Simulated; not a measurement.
# LaOsN3 (Pmma): the equilibrium volume, part 2 of 2

At what volume is LaOsN3 (Pmma) free of pressure?

DFT PBEsol, scalar-relativistic, plane waves, PAW.

### 3 Relaxing cell and atoms

input.yaml

```yaml
crystal:
  lattice:
    - [5.68899925, 0.0, 0.0]
    - [0.0, 3.69169264, 0.0]
    - [0.0, 0.0, 6.73334401]
  atoms:
    - { symbol: La, position: [0.75, 0.5, 0.71175603] }
    - { symbol: La, position: [0.25, 0.5, 0.28824397] }
    - { symbol: "N", position: [0.00704227, 0.0, 0.90519303] }
    - { symbol: "N", position: [0.5, 0.0, 0.5] }
    - { symbol: "N", position: [0.49295773, 0.0, 0.90519303] }
    - { symbol: "N", position: [0.99295773, 0.0, 0.09480697] }
    - { symbol: "N", position: [0.0, 0.0, 0.5] }
    - { symbol: "N", position: [0.50704227, 0.0, 0.09480697] }
    - { symbol: Os, position: [0.75, 0.0, 0.30682433] }
    - { symbol: Os, position: [0.25, 0.0, 0.69317567] }
basis:
  ecutwfc: 420
kpoints:
  mp_grid: { grid: [6, 8, 6] }
hamiltonian:
  xc: pbesol
scf:
  occupations: { method: gaussian, width: 0.05 }
output:
  forces: true
  stress: true
  eigenvalues: true
relax:
  adjacent_minimum: "off"
  f_tol: 0.005
  max_steps: 80
  cell: { stress_tol: 0.05 }
```

Launch:

```bash
$ dft run input.yaml --threads 8 --pin off --max-ram 14336MiB --backend cpu --events-out ev --progress --plain --runs-dir out
```

Log:

```text
Warning: RAYON_NUM_THREADS=8 ignored (pool sized by the plan → 8); use --threads N
Engine: dft, aarch64-unknown-linux-gnu
Pseudopotentials: kind: paw
Pseudopotential: La, paw, valence charge 11, recommended cutoff 420 eV (normal), La.paw
Pseudopotential: N, paw, valence charge 5, recommended cutoff 420 eV (normal), N.paw
Pseudopotential: Os, paw, valence charge 16, recommended cutoff 420 eV (normal), Os.paw
Functional definition: PBEsol
  exchange = pbesol_x
  correlation = pbesol_c
Crystal: 10 atoms, lattice volume = 141.414 Å³
Basis set: ecut = 420 eV, 2769 PW (Γ), exchange–correlation on 80×50×96 points (8 copies of the dense FFT grid, shifted against one another)
Bands: 52, of which v1, the nominal top of the filled ones, is band 42 counted from 1 (41 counted from 0)
Symmetry: 8 space group operations
Space group: Pmma (ITA 51), of the structure as read, at distance tolerance 5.2e-5 Å
k-points: 80 of 288
Non-local potential: La, projectors of the file, l = 0: 3, l = 1: 2, l = 2: 2, l = 3: 3
Non-local potential: N, projectors of the file, l = 0: 2, l = 1: 2, l = 2: 1
Non-local potential: Os, projectors of the file, l = 0: 3, l = 1: 2, l = 2: 2, l = 3: 1
PAW form: soft (Blöchl's): semilocal exchange-correlation on the pseudo side does not see the compensation charge
PAW frozen core: La, regenerated for the run's functional, and the local potential with it (the file was generated under x = pbe(κ = 0.804, μ = 0.2195149727645171), c = pbe(β = 0.06672455060314922))
PAW frozen core: N, regenerated for the run's functional, and the local potential with it (the file was generated under x = pbe(κ = 0.804, μ = 0.2195149727645171), c = pbe(β = 0.06672455060314922))
PAW frozen core: Os, regenerated for the run's functional, and the local potential with it (the file was generated under x = pbe(κ = 0.804, μ = 0.2195149727645171), c = pbe(β = 0.06672455060314922))
PAW one-centre angular grid: La, 590 points (default); XC on 64 Gauss nodes
PAW one-centre angular grid: N, 110 points (default); XC on 64 Gauss nodes
PAW one-centre angular grid: Os, 590 points (default); XC on 64 Gauss nodes
Initial density: superposition of atomic densities (neutral atoms: chi_scale 0, normalization atom), corrected by the library's trained network
Initial wavefunctions: pseudopotential atomic-orbital guess
Functional: x = pbesol(κ = 0.804, μ = 0.12345679012345678), c = pbesol(β = 0.046)
SCF iter   1: F=—  HF=-37100.576501 eV  |F-HF|=—  |Δ(HF+E_count)|=         —  Δρ=1.94e-2  dr2=5.27e-1  ethr=1.77e-3  ⟨swp⟩=6.5  Hψ=16879  notcnv=0  defer=17
preconditioner: auto → LDOS  [metal: Δε(μ)=0.010 eV  Ē_g=10.525 eV  σ=0.050 eV  W_gap=0.11  n_scr=38 (ndim 8)  ℏωp=25.0 eV  f_vac=0.017  D(μ)=3.54/eV (n_scr^D=20)  β→1.0]
SCF iter   2: F=—  HF=-37100.497341 eV  |F-HF|=—  |Δ(HF+E_count)|=   7.92e-2  Δρ=9.53e-3  dr2=1.23e-1  ethr=6.28e-4  ⟨swp⟩=3.1  Hψ=7496  notcnv=0  defer=395
SCF iter   3: F=—  HF=-37100.472618 eV  |F-HF|=—  |Δ(HF+E_count)|=   2.47e-2  Δρ=2.15e-3  dr2=8.49e-3  ethr=1.47e-4  ⟨swp⟩=2.4  Hψ=6033  notcnv=0  defer=395
SCF iter   4: F=—  HF=-37100.471040 eV  |F-HF|=—  |Δ(HF+E_count)|=   1.58e-3  Δρ=4.30e-4  dr2=2.42e-4  ethr=1.01e-5  ⟨swp⟩=2.1  Hψ=7184  notcnv=0  defer=394
SCF iter   5: F=—  HF=-37100.470999 eV  |F-HF|=—  |Δ(HF+E_count)|=   4.08e-5  Δρ=7.86e-5  dr2=1.12e-5  ethr=2.88e-7  ⟨swp⟩=2.0  Hψ=6796  notcnv=0  defer=394
SCF iter   6: F=—  HF=-37100.470985 eV  |F-HF|=—  |Δ(HF+E_count)|=   1.38e-5  Δρ=2.22e-5  dr2=1.00e-6  ethr=1.34e-8  ⟨swp⟩=2.0  Hψ=7081  notcnv=0  defer=394
SCF iter   7: F=-37100.470985 eV  HF=-37100.470985 eV  |F-HF|=9.89e-9  |Δ(HF+E_count)|=   1.06e-8  Δρ=5.89e-6  dr2=4.65e-8  ethr=1.19e-10  ⟨swp⟩=14.6  Hψ=23376  notcnv=0
SCF 1 converged in 7 iterations: F = -37100.470985 eV  dr2 = 4.65e-8
relax step   1: F+E_penalty+E_count = -37100.47098494 eV  Δ(F+E_penalty+E_count) = +0.000e0 eV  max|allowed force component| = 2.211e-1 eV/Å  Δτ_max = 0.0000 Å  P = -6.543 GPa  Ω = 141.414 Å³  (7 SCF iters, dr2 threshold 1.00e-7 eV, accepted)
Crystal: 10 atoms, lattice volume = 130.851 Å³
Basis set: ecut = 420 eV, 2543 PW (Γ), exchange–correlation on 80×50×96 points (8 copies of the dense FFT grid, shifted against one another)
Initial density: handed on by an earlier stage of this run
Initial wavefunctions: those handed on with the density
iter 1 solved again at ethr=2.47e-3 eV; its pass at ethr=3.10e-3 eV (dr2=2.08e0 eV) is discarded
SCF iter   1: F=—  HF=-37100.801217 eV  |F-HF|=—  |Δ(HF+E_count)|=         —  Δρ=2.26e-2  dr2=2.13e0  ethr=2.47e-3  ⟨swp⟩=1.4  Hψ=23710  notcnv=0
preconditioner: auto → LDOS  [metal: Δε(μ)=0.006 eV  Ē_g=10.776 eV  σ=0.050 eV  W_gap=0.07  n_scr=38 (ndim 8)  ℏωp=26.0 eV  f_vac=0.015  D(μ)=3.40/eV (n_scr^D=20)  β→1.0]
SCF iter   2: F=—  HF=-37100.670891 eV  |F-HF|=—  |Δ(HF+E_count)|=   1.30e-1  Δρ=2.03e-2  dr2=1.53e0  ethr=2.47e-3  ⟨swp⟩=4.7  Hψ=10008  notcnv=0  defer=84
SCF iter   3: F=—  HF=-37100.469065 eV  |F-HF|=—  |Δ(HF+E_count)|=   2.02e-1  Δρ=1.72e-3  dr2=6.03e-3  ethr=1.82e-3  ⟨swp⟩=3.3  Hψ=6949  notcnv=0  defer=366
SCF iter   4: F=—  HF=-37100.468191 eV  |F-HF|=—  |Δ(HF+E_count)|=   8.74e-4  Δρ=5.09e-4  dr2=3.40e-4  ethr=7.18e-6  ⟨swp⟩=2.0  Hψ=7123  notcnv=0  defer=371
SCF iter   5: F=—  HF=-37100.468187 eV  |F-HF|=—  |Δ(HF+E_count)|=   3.60e-6  Δρ=1.17e-4  dr2=1.12e-5  ethr=4.05e-7  ⟨swp⟩=2.0  Hψ=7450  notcnv=0  defer=371
SCF iter   6: F=-37100.468189 eV  HF=-37100.468189 eV  |F-HF|=9.83e-8  |Δ(HF+E_count)|=   1.25e-6  Δρ=2.70e-5  dr2=5.62e-7  ethr=1.19e-9  ⟨swp⟩=16.8  Hψ=27073  notcnv=0
SCF 2 converged in 6 iterations: F = -37100.468189 eV  dr2 = 5.62e-7
relax step   2: F+E_penalty+E_count = -37100.46818864 eV  Δ(F+E_penalty+E_count) = +2.796e-3 eV  max|allowed force component| = 9.179e-1 eV/Å  Δτ_max = 0.0840 Å  P = +6.164 GPa  Ω = 130.851 Å³  energy of the carried Pulay correction = +2.837e-2 eV  (6 SCF iters, dr2 threshold 1.00e-6 eV, rejected (line search))
Crystal: 10 atoms, lattice volume = 136.137 Å³
Basis set: ecut = 420 eV, 2633 PW (Γ), exchange–correlation on 80×50×96 points (8 copies of the dense FFT grid, shifted against one another)
iter 1 solved again at ethr=1.39e-3 eV; its pass at ethr=3.10e-3 eV (dr2=1.17e0 eV) is discarded
SCF iter   1: F=—  HF=-37100.751998 eV  |F-HF|=—  |Δ(HF+E_count)|=         —  Δρ=1.63e-2  dr2=1.19e0  ethr=1.39e-3  ⟨swp⟩=1.6  Hψ=21897  notcnv=0
preconditioner: auto → LDOS  [metal: Δε(μ)=0.013 eV  Ē_g=10.761 eV  σ=0.050 eV  W_gap=0.15  n_scr=38 (ndim 8)  ℏωp=25.5 eV  f_vac=0.020  D(μ)=5.26/eV (n_scr^D=42)  β→1.0]
SCF iter   2: F=—  HF=-37100.621234 eV  |F-HF|=—  |Δ(HF+E_count)|=   1.31e-1  Δρ=7.81e-3  dr2=1.40e-1  ethr=1.39e-3  ⟨swp⟩=4.6  Hψ=8696  notcnv=0  defer=27
SCF iter   3: F=—  HF=-37100.594214 eV  |F-HF|=—  |Δ(HF+E_count)|=   2.70e-2  Δρ=1.79e-3  dr2=7.58e-3  ethr=1.67e-4  ⟨swp⟩=3.0  Hψ=7760  notcnv=0  defer=380
SCF iter   4: F=—  HF=-37100.591998 eV  |F-HF|=—  |Δ(HF+E_count)|=   2.22e-3  Δρ=3.26e-4  dr2=1.13e-4  ethr=9.03e-6  ⟨swp⟩=2.0  Hψ=6293  notcnv=0  defer=380
SCF iter   5: F=—  HF=-37100.591999 eV  |F-HF|=—  |Δ(HF+E_count)|=   9.63e-7  Δρ=7.56e-5  dr2=3.63e-6  ethr=1.35e-7  ⟨swp⟩=2.0  Hψ=6901  notcnv=0  defer=380
SCF iter   6: F=—  HF=-37100.592066 eV  |F-HF|=—  |Δ(HF+E_count)|=   6.72e-5  Δρ=1.52e-5  dr2=2.45e-7  ethr=4.32e-9  ⟨swp⟩=2.1  Hψ=6972  notcnv=0  defer=383
SCF iter   7: F=—  HF=-37100.592066 eV  |F-HF|=—  |Δ(HF+E_count)|=   4.64e-8  Δρ=2.97e-6  dr2=7.00e-9  ethr=2.92e-10  ⟨swp⟩=2.0  Hψ=5498  notcnv=0  defer=383
SCF iter   8: F=—  HF=-37100.592066 eV  |F-HF|=—  |Δ(HF+E_count)|=   4.97e-9  Δρ=5.11e-7  dr2=2.39e-10  ethr=8.34e-12  ⟨swp⟩=2.0  Hψ=6420  notcnv=0  defer=383
SCF iter   9: F=-37100.592066 eV  HF=-37100.592066 eV  |F-HF|=1.46e-11  |Δ(HF+E_count)|=  2.18e-11  Δρ=1.05e-7  dr2=1.38e-11  ethr=1.00e-12  ⟨swp⟩=14.4  Hψ=24581  notcnv=0
SCF 3 converged in 9 iterations: F = -37100.592066 eV  dr2 = 1.38e-11
relax step   3: F+E_penalty+E_count = -37100.59206587 eV  Δ(F+E_penalty+E_count) = -1.211e-1 eV  max|allowed force component| = 1.245e-1 eV/Å  Δτ_max = 0.0179 Å  P = -0.711 GPa  Ω = 136.137 Å³  energy of the carried Pulay correction = +1.390e-2 eV  (9 SCF iters, accepted)
[... from here on, the SCF cycles and remarks between the steps are left out ...]
relax step   4: F+E_penalty+E_count = -37100.59634686 eV  Δ(F+E_penalty+E_count) = -4.281e-3 eV  max|allowed force component| = 1.407e-1 eV/Å  Δτ_max = 0.0042 Å  P = +0.131 GPa  Ω = 135.478 Å³  energy of the carried Pulay correction = +1.568e-2 eV  (5 SCF iters, dr2 threshold 1.00e-6 eV, accepted)
relax step   5: F+E_penalty+E_count = -37100.59749832 eV  Δ(F+E_penalty+E_count) = -1.151e-3 eV  max|allowed force component| = 4.280e-2 eV/Å  Δτ_max = 0.0060 Å  P = +0.098 GPa  Ω = 135.563 Å³  energy of the carried Pulay correction = +1.545e-2 eV  (5 SCF iters, dr2 threshold 1.00e-6 eV, accepted)
relax step   6: F+E_penalty+E_count = -37100.59806483 eV  Δ(F+E_penalty+E_count) = -5.665e-4 eV  max|allowed force component| = 4.501e-2 eV/Å  Δτ_max = 0.0053 Å  P = +0.023 GPa  Ω = 135.594 Å³  energy of the carried Pulay correction = +1.536e-2 eV  (5 SCF iters, dr2 threshold 2.14e-7 eV, accepted)
relax step   7: F+E_penalty+E_count = -37100.59788123 eV  Δ(F+E_penalty+E_count) = +1.836e-4 eV  max|allowed force component| = 2.778e-2 eV/Å  Δτ_max = 0.0035 Å  P = -0.041 GPa  Ω = 135.736 Å³  energy of the carried Pulay correction = +1.498e-2 eV  (5 SCF iters, dr2 threshold 1.27e-7 eV, accepted)
relax step   8: F+E_penalty+E_count = -37100.59769696 eV  Δ(F+E_penalty+E_count) = +1.843e-4 eV  max|allowed force component| = 6.220e-4 eV/Å  Δτ_max = 0.0021 Å  P = -0.007 GPa  Ω = 135.839 Å³  energy of the carried Pulay correction = +1.470e-2 eV  (5 SCF iters, dr2 threshold 4.82e-8 eV, accepted)
relax step   9: F+E_penalty+E_count = -37100.58525251 eV  Δ(F+E_penalty+E_count) = +1.244e-2 eV  max|allowed force component| = 8.983e-4 eV/Å  Δτ_max = 0.0000 Å  P = -0.150 GPa  Ω = 135.839 Å³  stress off target by 1.63e-1 GPa  SCF on the basis re-selected at this cell (its energy is not comparable with the rows above)  (6 SCF iters)
relax step  10: F+E_penalty+E_count = -37100.58614023 eV  Δ(F+E_penalty+E_count) = -8.877e-4 eV  max|allowed force component| = 4.742e-3 eV/Å  Δτ_max = 0.0022 Å  P = -0.001 GPa  Ω = 135.567 Å³  energy of the carried Pulay correction = +7.361e-4 eV  (5 SCF iters, dr2 threshold 6.64e-8 eV, accepted)
iter 1 solved again at ethr=2.37e-7 eV; its pass at ethr=3.10e-3 eV (dr2=1.99e-4 eV) is discarded
SCF iter   1: F=—  HF=-37100.585262 eV  |F-HF|=—  |Δ(HF+E_count)|=         —  Δρ=1.58e-5  dr2=5.90e-8  ethr=2.37e-7  ⟨swp⟩=3.9  Hψ=31370  notcnv=0
eigensolver tolerance schedule: the retry pair's looser diagonalisation over-reported the residual by 3368.62 of it (diagonalisation noise at 0.35 of the residual, at the tolerance the schedule requests for it); recorded, not acted on — ethr = c·dr2/N_el stays at c = 1.0e-1
preconditioner: auto → LDOS  [metal: Δε(μ)=0.019 eV  Ē_g=10.743 eV  σ=0.050 eV  W_gap=0.20  n_scr=38 (ndim 8)  ℏωp=25.5 eV  f_vac=0.018  D(μ)=3.79/eV (n_scr^D=26)  β→1.0]
SCF iter   2: F=—  HF=-37100.585394 eV  |F-HF|=—  |Δ(HF+E_count)|=   1.32e-4  Δρ=4.38e-6  dr2=2.22e-8  ethr=7.03e-11  ⟨swp⟩=3.4  Hψ=10574  notcnv=0
SCF iter   3: F=—  HF=-37100.585394 eV  |F-HF|=—  |Δ(HF+E_count)|=   4.83e-9  Δρ=1.01e-6  dr2=1.36e-9  ethr=2.65e-11  ⟨swp⟩=2.0  Hψ=6720  notcnv=0
SCF iter   4: F=—  HF=-37100.585394 eV  |F-HF|=—  |Δ(HF+E_count)|=  1.96e-10  Δρ=3.02e-7  dr2=2.17e-10  ethr=1.62e-12  ⟨swp⟩=2.0  Hψ=7454  notcnv=0
SCF iter   5: F=-37100.585394 eV  HF=-37100.585394 eV  |F-HF|=0.00e0  |Δ(HF+E_count)|=  3.64e-11  Δρ=6.24e-8  dr2=4.05e-12  ethr=1.00e-12  ⟨swp⟩=8.8  Hψ=17725  notcnv=0
SCF 11 converged in 5 iterations: F = -37100.585394 eV  dr2 = 4.05e-12
relax step  11: F+E_penalty+E_count = -37100.58539423 eV  Δ(F+E_penalty+E_count) = +7.460e-4 eV  max|allowed force component| = 4.768e-3 eV/Å  Δτ_max = 0.0000 Å  P = -0.006 GPa  Ω = 135.567 Å³  stress off target by 1.59e-2 GPa  SCF on the basis re-selected at this cell (its energy is not comparable with the rows above)  (5 SCF iters)
basis re-selected at this cell: Δ(F+E_penalty+E_count) = +7.460e-4 eV, ΔP = -0.005 GPa vs the last step (what re-selecting the basis moved, of the pressure what is left beyond the Pulay correction that the steps carried, after the strain that the cell walked since its last selection, with what the two solves' SCF thresholds leave and, on support functions, any second-order correction that the steps lacked; it is no measure of the basis error at this ecutwfc). This SCF's stress stands 1.59e-2 GPa from its target on what of the cell is left free (relax.cell.stress_tol is 5.00e-2 GPa) and its largest allowed force component is 4.77e-3 eV/Å (relax.f_tol is 5.00e-3 eV/Å): within both
SCF converged after 5 iterations
Free energy (F): -37100.585394 eV
Harris-Foulkes:  -37100.585394 eV  (|F-HF|=0.00e0)
Internal energy: -37100.580651 eV  (E = F + TS)
E sigma→0 (E₀):  -37100.583023 eV
Entropy (-TS):   -0.004743 eV (-0.474 meV/atom)
Fermi energy:    14.401621 eV
--- Per-component energies (eV) ---
  E_band       = -395.885542
  E_kinetic    = 2291.769319
  E_local      = -4920.921921  (includes V_loc(G=0)·N_el)
  E_nonlocal   = 478.289814
  E_hartree    = 1870.392661
  E_xc         = -1160.290312
  E_vxc        = -1312.792576  (∫ρ·V_xc dr)
  E_paw        = -29155.505910  (= ΣΔE_a)
  E_vpaw       = -673.015978  (= ΣTr[D̂ρ^β])
  E_aug_tail   = 0.000429  (compensation charges beyond the density's cutoff)
  E_ewald      = -6505.318210
  E_core_change = 1.003478  (= ΣΔE_core)
  E_smearing   = -0.004743  (= −TS)
  E_closure    = 0.000000  (closes the sum)
  Σ components = -37100.585394   (vs F -37100.585394, Δ=0.00e0)
--- Forces (eV/Å), atoms counted from 1 ---
  atom   1  La     0.00000000    -0.00000000     0.00002241
  atom   2  La     0.00000000     0.00000000    -0.00002241
  atom   3  N      0.00176609    -0.00000000    -0.00476848
  atom   4  N      0.00000000     0.00000000     0.00000000
  atom   5  N     -0.00176609     0.00000000    -0.00476848
  atom   6  N     -0.00176609     0.00000000     0.00476848
  atom   7  N      0.00000000     0.00000000     0.00000000
  atom   8  N      0.00176609    -0.00000000     0.00476848
  atom   9  Os     0.00000000    -0.00000000     0.00067060
  atom  10  Os     0.00000000     0.00000000    -0.00067060
  max |Σ_I F_I| component: 6.94e-18 eV/Å
--- Stress (GPa, compression-positive) ---
       -0.001858       0.000000      -0.000000
        0.000000      -0.015936       0.000000
       -0.000000       0.000000      -0.000615
  P = ⅓ Tr σ = -0.0061 GPa (-0.061 kbar)
--- Band table (eV; the first three rows and the last of 80) ---
  k-point 0: bands = ["-72.3770", "-72.3769", "-32.1665", "-32.1584", "-32.0949", "-32.0877", "-31.3375", "-31.3356", "-17.9996", "-17.9381", "-7.1692", "-6.6895", "-2.9519", "-2.7513", "-2.0070", "-1.9718", "-1.4297", "-1.2833", "-0.0930", "0.2071", "1.7518", "2.5505", "5.5739", "6.4440", "6.4830", "7.5128", "7.6309", "7.7021", "8.3291", "8.7753", "9.7879", "9.8184", "9.9773", "10.3827", "10.5045", "10.7156", "11.1694", "11.6939", "11.8432", "13.0640", "13.5510", "14.5721", "14.7409", "14.9499", "15.2639", "15.6386", "16.1617", "16.6826", "16.8207", "16.9182", "16.9338", "16.9685"]
  k-point 1: bands = ["-72.3770", "-72.3769", "-32.1664", "-32.1584", "-32.0948", "-32.0878", "-31.3375", "-31.3356", "-17.9979", "-17.9397", "-7.1727", "-6.6901", "-2.9664", "-2.7825", "-1.9320", "-1.9087", "-1.4241", "-1.2900", "-0.2536", "0.0995", "1.9950", "2.6902", "5.6751", "6.0200", "6.1610", "7.5697", "7.7500", "7.9007", "8.2945", "8.8519", "9.5310", "9.6704", "9.8139", "10.5037", "10.6522", "10.8617", "11.5335", "11.7212", "12.0288", "13.0214", "13.8125", "14.1264", "14.7104", "14.7623", "15.3837", "15.9360", "15.9879", "16.6809", "16.8082", "16.8694", "16.9199", "16.9632"]
  k-point 2: bands = ["-72.3770", "-72.3769", "-32.1663", "-32.1585", "-32.0945", "-32.0881", "-31.3375", "-31.3356", "-17.9940", "-17.9432", "-7.1798", "-6.6913", "-2.9932", "-2.8344", "-1.7799", "-1.7607", "-1.4109", "-1.3054", "-0.5487", "-0.1119", "2.5086", "2.9785", "5.2195", "5.7102", "5.9733", "7.6798", "7.7012", "7.8685", "8.3709", "9.1371", "9.3209", "9.4653", "9.5096", "10.5714", "10.7056", "11.4352", "11.7818", "12.2574", "12.4495", "12.8559", "13.5544", "14.0078", "14.4267", "14.6604", "15.5206", "15.8550", "16.3067", "16.6434", "16.6592", "16.8025", "16.8637", "16.9499"]
  k-point 79: bands = ["-72.3765", "-72.3765", "-32.1609", "-32.1609", "-32.0891", "-32.0891", "-31.3581", "-31.3581", "-17.8314", "-17.8314", "-6.8818", "-6.8818", "-3.2751", "-3.2751", "-1.9867", "-1.9867", "-1.5407", "-1.5407", "-0.3771", "-0.3771", "2.1314", "2.1314", "6.3424", "6.3424", "6.8010", "6.8010", "6.8294", "6.8294", "8.4905", "8.4905", "9.5429", "9.5429", "9.8029", "9.8029", "10.7500", "10.7500", "12.5840", "12.5840", "14.1879", "14.1879", "14.2093", "14.2093", "14.5354", "14.5354", "15.4263", "15.4263", "16.6556", "16.6556", "16.6979", "16.6979", "17.0059", "17.0059"]
--- Relaxed structure (9 steps of the walk, 8 accepted, 2 SCFs on fresh bases) ---
  F+E_penalty+E_count = -37100.58539423 eV   max|allowed force component| = 4.768e-3 eV/Å   (the final SCF, on the basis selected at the relaxed cell)
  cell:  # Å, volume = 135.5668 Å³
    - [5.6201302260918204, 4.7120071224615796e-33, 4.683555363070935e-18]
    - [4.8573963845611774e-33, 3.5922055604055823, 3.957612606197982e-33]
    - [5.543328108091602e-18, 7.218360176334635e-33, 6.714995782633598]
  atoms:
    - { symbol: La, position: [0.75, 0.49999999999999994, 0.7063844594246674] }
    - { symbol: La, position: [0.25, 0.49999999999999994, 0.2936155405753323] }
    - { symbol: N, position: [0.00881749440346018, -5.038004913176712e-34, 0.9061169782569581] }
    - { symbol: N, position: [0.5, 3.0527187767731843e-35, 0.49999999999999994] }
    - { symbol: N, position: [0.49118250559653986, 2.5265425496952007e-34, 0.9061169782569581] }
    - { symbol: N, position: [0.99118250559654, 5.526276888420274e-34, 0.09388302174304179] }
    - { symbol: N, position: [2.2869445922015075e-20, 3.174990556884276e-35, 0.49999999999999994] }
    - { symbol: N, position: [0.5088174944034601, -1.1253079496222714e-34, 0.09388302174304179] }
    - { symbol: Os, position: [0.75, 2.5591483577248247e-34, 0.3049622351764339] }
    - { symbol: Os, position: [0.25, -2.2339054226293653e-34, 0.695037764823566] }
```

Wall time 59 s (8 threads of Arm Neoverse V2, shared host); peak memory 0.98 GiB.

Step by step:

```tsv
step	energy from step 1 (meV/atom)	largest force component (eV/Å)	pressure (GPa)	volume (Å³/atom)
1	0.0	0.221	-6.54	14.141
2	0.3	0.918	6.16	13.085
3	-12.1	0.125	-0.71	13.614
4	-12.5	0.141	0.13	13.548
5	-12.7	0.043	0.10	13.556
6	-12.7	0.045	0.02	13.559
7	-12.7	0.028	-0.04	13.574
8	-12.7	0.001	-0.01	13.584
9	-11.4	0.001	-0.15	13.584
10	-11.5	0.005	0.00	13.557
11	-11.4	0.005	-0.01	13.557
```

Step 1 is the start. Step 2 was tried and not accepted. Step 9 repeats a cell on a basis chosen anew, so the energy can jump there without a move. Step 11 repeats the geometry before it on a plane-wave basis chosen anew for the final cell, which shifts the energy by +0.1 meV/atom.

In short: volume 13.557 Å³/atom, pressure -0.01 GPa, no gap.

### 4 The cell, before and after

How the cell compares, before and after:

| cell as typed | before | after | change |
| --- | --- | --- | --- |
| a (Å) | 5.689 | 5.620 | -1.2 % |
| b (Å) | 3.692 | 3.592 | -2.7 % |
| c (Å) | 6.733 | 6.715 | -0.3 % |
| volume (Å³/atom) | 14.141 | 13.557 | -4.1 % |
| shortest distance (Å) | 1.279 | 1.265 | -1.1 % |
| space group | Pmma | Pmma | same |

### 5 Summary of results

The summary covers parts 1 to 2. Changes of volume or cell count from the first structure of part 1.

| quantity | value |
| --- | --- |
| volume | 13.557 Å³/atom |
| pressure | -0.01 GPa |
| conventional cell | a = 5.620 Å, b = 3.592 Å, c = 6.715 Å, α = 90.00°, β = 90.00°, γ = 90.00° |
| gap on the mesh | none (metal) |

**Reading.** Over the 2 runs shown the cell moved from 14.14 to 13.56 Å³/atom, a change of -4.1 %, where the pressure is zero within 0.01 GPa. Spin–orbit coupling is left out, though the cell holds Os; in elements this heavy it can shift levels and gaps by tenths of an eV.
